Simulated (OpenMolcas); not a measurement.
# Ru⁴⁺ among point charges: CASSCF and CASPT2 levels and susceptibility

How does a field of 3 point charges split the states of Ru⁴⁺, and what χT follows?

Program: OpenMolcas 26.06. Level of theory: state-averaged CASSCF and CASPT2, spin-orbit coupling by RASSI with atomic mean-field integrals. These are calculated values, not measurements, unless marked.

**1. The atom as given**

| Item | Value |
| --- | --- |
| Species | Ru⁴⁺ (ruthenium, Z = 44, 40 electrons) |
| Basis | ANO-RCC-VDZP [6s5p3d1f], 43 functions |
| Scalar Hamiltonian | DKH2, point nucleus |
| Inactive shells | 1s 2s 2p 3s 3p 3d 4s 4p |
| Active space | 4 electrons in 5 orbitals (4d) |
| Some configurations of this space | 4d4 |
| Orbitals | optimised for each spin and parity, averaged over all roots |

Outer shells as boxes (Hund's rule):

4d4
```
4d [↑ ][↑ ][↑ ][↑ ][  ]
```

The ion sits among 3 point charges of -2 e arranged as a planar triangle (D3h), 2.26 Å from the ion.

The work runs as a chain of OpenMolcas steps in one folder; each step below is one input file. Labels, J, g values, rates, χT and fits are worked out afterwards by a script from the matrices that RASSI stores.

**2. Basis and integrals**

a.inp

```
&GATEWAY
Coord
1

Ru 0.0 0.0 0.0
Basis=ANO-RCC-VDZP
Group=NoSym
NoMove
AngMom=0.0 0.0 0.0
AMFI
XField
3 Angstrom 0
2.260000 0.000000 0.000000 -2.000000
-1.130000 1.957217 0.000000 -2.000000
-1.130000 -1.957217 0.000000 -2.000000
&SEWARD
```

Launch:

```
$ OMP_NUM_THREADS=1 MOLCAS_MEM=1689 MOLCAS_PROJECT=a pymolcas a.inp > a.log
```

Log:

```text
Basis set label: RU.ANO-RCC...6S5P3D1F.

      Electronic valence basis set:
      ------------------
      Associated Effective Charge  44.000000 au
      Associated Actual Charge     44.000000 au
      Nuclear Model: Point charge

      Shell  nPrim  nBasis  Cartesian Spherical Contaminant
         s      21       6        X
         p      18       5        X
         d      13       3                 X
         f       6       1                 X
                  Relativistic Douglas-Kroll-Hess integrals:
                    - DKH order of Hamiltonian: 2
                    - DKH order of Properties : 0
                  Atomic mean-field integrals
```

**3. Reference wave functions, quintets, 5 roots**

a.inp

```
&RASSCF
FileOrb=start.orb
Symmetry=1
Spin=5
nActEl=4 0 0
Inactive=18
Ras2=5
CIRoot=5 5 1
SDav=5
CIMx=300
Iter=120 100
PrWF=0.3
OrbListing=Nothing
MaxOrb=0
>>> COPY $Project.JobIph JOB001
```

start.orb holds the contracted functions of the basis, ordered by shell, or the orbitals of the step before.

Log (excerpt; [...] marks lines left out):

```text
[...]
      Number of active orbitals                  5
[...]
      Spin quantum number                      2.0
[...]
      Active orbitals                            5
[...]
      Number of CSFs                             5
      Number of root(s) required                 5
[...]
      Convergence after  7 iterations
[...]
      Natural orbitals and occupation numbers for root  1
      sym 1:  -0.000000   1.000000   1.000000   1.000000   1.000000
      Natural orbitals and occupation numbers for root  2
      sym 1:   1.000000   1.000000   1.000000   1.000000   0.000000
      Natural orbitals and occupation numbers for root  3
      sym 1:   1.000000   0.000000   1.000000   1.000000   1.000000
::    RASSCF root number  1 Total energy:  -4529.57181199
::    RASSCF root number  2 Total energy:  -4529.57181198
::    RASSCF root number  3 Total energy:  -4529.53546860
::    RASSCF root number  4 Total energy:  -4529.53546860
::    RASSCF root number  5 Total energy:  -4529.52757172
```

**4. CASSCF: triplets, 45 roots**

a.inp

```
&RASSCF
FileOrb=start.orb
Symmetry=1
Spin=3
nActEl=4 0 0
Inactive=18
Ras2=5
CIRoot=45 45 1
SDav=45
CIMx=300
Iter=120 100
PrWF=0.3
OrbListing=Nothing
MaxOrb=0
>>> COPY $Project.JobIph JOB002
```

Launch:

```
$ OMP_NUM_THREADS=1 MOLCAS_MEM=1689 MOLCAS_PROJECT=a pymolcas a.inp > a.log
```

Log (excerpt; [...] marks lines left out):

```text
[...]
      Number of active orbitals                  5
[...]
      Spin quantum number                      1.0
[...]
      Active orbitals                            5
[...]
      Number of CSFs                            45
      Number of root(s) required                45
[...]
      Convergence after  7 iterations
[...]
      Natural orbitals and occupation numbers for root  1
      sym 1:   0.519446   0.845117   1.270866   0.845117   0.519453
      Natural orbitals and occupation numbers for root  2
      sym 1:   0.519265   0.844900   1.271664   0.844900   0.519272
      Natural orbitals and occupation numbers for root  3
      sym 1:   0.445245   1.319954   0.877755   0.987532   0.369513
::    RASSCF root number  1 Total energy:  -4529.47794995
::    RASSCF root number  2 Total energy:  -4529.47792209
::    RASSCF root number  3 Total energy:  -4529.47755930
[...]
::    RASSCF root number 27 Total energy:  -4529.42751815
::    RASSCF root number 28 Total energy:  -4529.42751815
::    RASSCF root number 29 Total energy:  -4529.42670956
::    RASSCF root number 30 Total energy:  -4529.42663799
```

**5. Reference wave functions, singlets, 50 roots**

a.inp

```
&RASSCF
FileOrb=start.orb
Symmetry=1
Spin=1
nActEl=4 0 0
Inactive=18
Ras2=5
CIRoot=50 50 1
SDav=50
CIMx=300
Iter=120 100
PrWF=0.3
OrbListing=Nothing
MaxOrb=0
>>> COPY $Project.JobIph JOB003
```

Log (excerpt; [...] marks lines left out):

```text
[...]
      Number of active orbitals                  5
[...]
      Spin quantum number                      0.0
[...]
      Active orbitals                            5
[...]
      Number of CSFs                            50
      Number of root(s) required                50
[...]
      Convergence after  7 iterations
[...]
      Natural orbitals and occupation numbers for root  1
      sym 1:   0.328670   1.335812   0.671036   1.335812   0.328670
      Natural orbitals and occupation numbers for root  2
      sym 1:   0.232382   0.375582   1.024495   1.394971   0.972571
      Natural orbitals and occupation numbers for root  3
      sym 1:   0.375222   0.972641   1.024495   1.394971   0.232672
::    RASSCF root number  1 Total energy:  -4529.44241723
::    RASSCF root number  2 Total energy:  -4529.44052175
::    RASSCF root number  3 Total energy:  -4529.44052175
[...]
::    RASSCF root number 27 Total energy:  -4529.38325963
::    RASSCF root number 28 Total energy:  -4529.37677966
::    RASSCF root number 29 Total energy:  -4529.36908142
::    RASSCF root number 30 Total energy:  -4529.36345666
```

**6. RASSI: spin-orbit coupling between the states**

a.inp

```
&RASSI
NrOfJobIphs=3 5 45 50
1 2 3 4 5
1 2 3 4 5 6 7 8 9 10 11 12 13 14 15 16 17 18 19 20 21 22 23 24 25 26 27
28 29 30 31 32 33 34 35 36 37 38 39 40 41 42 43 44 45
1 2 3 4 5 6 7 8 9 10 11 12 13 14 15 16 17 18 19 20 21 22 23 24 25 26 27
28 29 30 31 32 33 34 35 36 37 38 39 40 41 42 43 44 45 46 47 48 49 50
IphNames
JOB001
JOB002
JOB003
EJob
SpinOrbit
DIPRint=1.0
SOCoupling=1000.0
Subsets=2
Property=9
'ANGMOM' 1 'ANGMOM' 2 'ANGMOM' 3 'MLTPL  1' 1 'MLTPL  1' 2 'MLTPL  1' 3
'AMFI' 1 'AMFI' 2 'AMFI' 3
SOProperty=3
'ANGMOM' 1 'ANGMOM' 2 'ANGMOM' 3
```

Launch:

```
$ OMP_NUM_THREADS=1 MOLCAS_MEM=1689 MOLCAS_PROJECT=a pymolcas a.inp > a.log
```

Log (excerpt; [...] marks lines left out):

```text
SPIN-FREE ENERGIES:
  (Shifted by EMIN (a.u.) =      -4529.5718119887)
 SF State       Relative EMIN(au)   Rel lowest level(eV)    D:o, cm**(-1)      L_eff
     1             0.0000000000        0.0000000000              0.0000         2.0
     2             0.0000000047        0.0000001275              0.0010         2.0
     3             0.0363433908        0.9889540449           7976.4523         2.0
     4             0.0363433925        0.9889540911           7976.4527         2.0
     5             0.0442402696        1.2038390646           9709.6169         2.0
     6             0.0938620397        2.5541162162          20600.3366         4.6
     7             0.0938899013        2.5548743680          20606.4515         4.6
     8             0.0942526927        2.5647464269          20686.0750         4.5
     9             0.0942526934        2.5647464437          20686.0751         4.5
    10             0.0946836016        2.5764720555          20780.6486         4.6
[...]
Eigenvalues of complex Hamiltonian:
   -----------------------------------
  (Shifted by EMIN (a.u.) =      -4529.5718119887)
 SO State       Relative EMIN(au)   Rel lowest level(eV)    D:o, cm**(-1)     J-value
     1            -0.0081529984        0.0000000000              0.0000         1.4
     2            -0.0080705064        0.0022447224             18.1049         1.4
     3            -0.0046737458        0.0946752861            763.6077         2.0
     4            -0.0046737457        0.0946752887            763.6077         2.0
     5            -0.0013443853        0.1852718009           1494.3179         2.2
     6            -0.0013443807        0.1852719265           1494.3189         2.2
     7             0.0018915722        0.2733266906           2204.5284         2.1
     8             0.0018919618        0.2733372923           2204.6139         2.1
     9             0.0050566252        0.3594521697           2899.1773         1.6
    10             0.0050566252        0.3594521697           2899.1773         1.6
    11             0.0297403402        1.0311302718           8316.6265         1.6
[...]
```

These steps: 30 s of run time, 1 thread of Arm Neoverse V1, shared host.

Spin-free states, with their symmetry labels:

| state | degeneracy | E (cm-1) | free-ion L (%) |
| --- | --- | --- | --- |
| 5E | 2 | 0 | D (100) |
| 5E | 2 | 7976 | D (100) |
| 5A1 | 1 | 9710 | D (100) |
| 3A2 | 1 | 20600 | H (66) |
| 3A1 | 1 | 20606 | H (66) |
| 3E | 2 | 20686 | H (71) |
| 3A2 | 1 | 20781 | H (79) |
| 3E | 2 | 20809 | H (75) |
| 3E | 2 | 21488 | H (64) |
| 3E | 2 | 23958 | P (30) |
| 3A2 | 1 | 24466 | P (91) |
| 3E | 2 | 25081 | F (74) |
| 3A2 | 1 | 25389 | F (86) |
| 3A1 | 1 | 25404 | F (86) |
| 3A1 | 1 | 26662 | G (74) |
| 3E | 2 | 26864 | G (46) |
| 3E | 2 | 27329 | H (100) |
| 1A1 | 1 | 28399 | I (93) |
| 1E | 2 | 28815 | I (92) |
| 3A2 | 1 | 28945 | F (76) |
| 3E | 2 | 29077 | G (67) |
| 3E | 2 | 29939 | F (48) |
| 1E | 2 | 29975 | I (90) |
| 1A1 | 1 | 31316 | I (71) |

With spin-orbit coupling:

| E (cm-1) | Degeneracy | Label | 2S+1 | g |
| --- | --- | --- | --- | --- |
| 0.0 | 1 | A1 | 5 |  |
| 18.1 | 1 | A2 | 5 |  |
| 763.6 | 2 | E | 5 | 0.00 0.00 0.02 |
| 1494 | 2 | E | 5 | 0.00 0.00 4.01 |
| 2205 | 1 | A1 | 5 |  |
| 2205 | 1 | A2 | 5 |  |
| 2899 | 2 | E | 5 | 0.00 0.00 11.98 |
| 8317 | 1 | A1 | 5 |  |
| 8368 | 2 | E | 5 | 0.00 0.00 5.06 |
| 9251 | 1 | A2 | 5 |  |
| 9309 | 2 | E | 5 | 0.00 0.00 3.06 |
| 9533 | 2 | E | 5 | 0.00 0.00 6.31 |
| 10230 | 2 |  | 5 | 0.00 0.00 9.97 |
| 11592 | 2 | E | 5 | 0.00 0.00 7.64 |
| 11801 | 2 | E | 5 | 0.00 0.00 3.82 |
| 11860 | 1 | A1 | 5 |  |
| 20436 | 2 | E | 3 | 0.00 0.00 2.19 |
| 20743 | 1 | A1 | 3 |  |
| 20774 | 2 | E | 3 | 0.00 0.00 0.56 |
| 21366 | 1 | A1 | 3 |  |
| 21367 | 1 | A2 | 3 |  |
| 21713 | 1 | A2 | 3 |  |
| 21879 | 2 | E | 3 | 0.00 0.00 2.78 |
| 22034 | 2 | E | 3 | 0.00 0.00 4.66 |

The table of states holds 24 of 66 computed; the rest, higher up, is left out. Labels of spin-orbit levels are those of the rotation subgroup (D3 for D3h). Principal g values are given for doublets only; a zero marks a field direction without first-order Zeeman splitting.

Powder χT (cm³ K/mol): 0.08 at 2 K, 0.20 at 5 K, 0.34 at 10 K, 0.47 at 20 K, 0.57 at 50 K, 0.66 at 100 K, 0.75 at 150 K, 0.83 at 200 K, 0.91 at 250 K, 0.99 at 300 K.

Orbitals of the lowest block (energies include the constant potential of the surroundings):

| shell | space | energy (hartree) | mean occupation | ⟨r²⟩ (bohr²) |
| --- | --- | --- | --- | --- |
| 1s | inactive | -817.3110 | 2.000 | 0.00147 |
| 2s | inactive | -120.9149 | 2.000 | 0.0249 |
| 2p | inactive | -108.1668 | 6.000 | 0.0197 |
| 3s | inactive | -22.9865 | 2.000 | 0.183 |
| 3p | inactive | -18.6745 | 6.000 | 0.187 |
| 3d | inactive | -11.7150 | 10.000 | 0.175 |
| 4s | inactive | -3.9014 | 2.000 | 1.17 |
| 4p | inactive | -2.5653 | 6.000 | 1.38 |
| 4d | RAS2 |  | 4.000 | 2.20 |

(Part 1 of 2 ends here.)
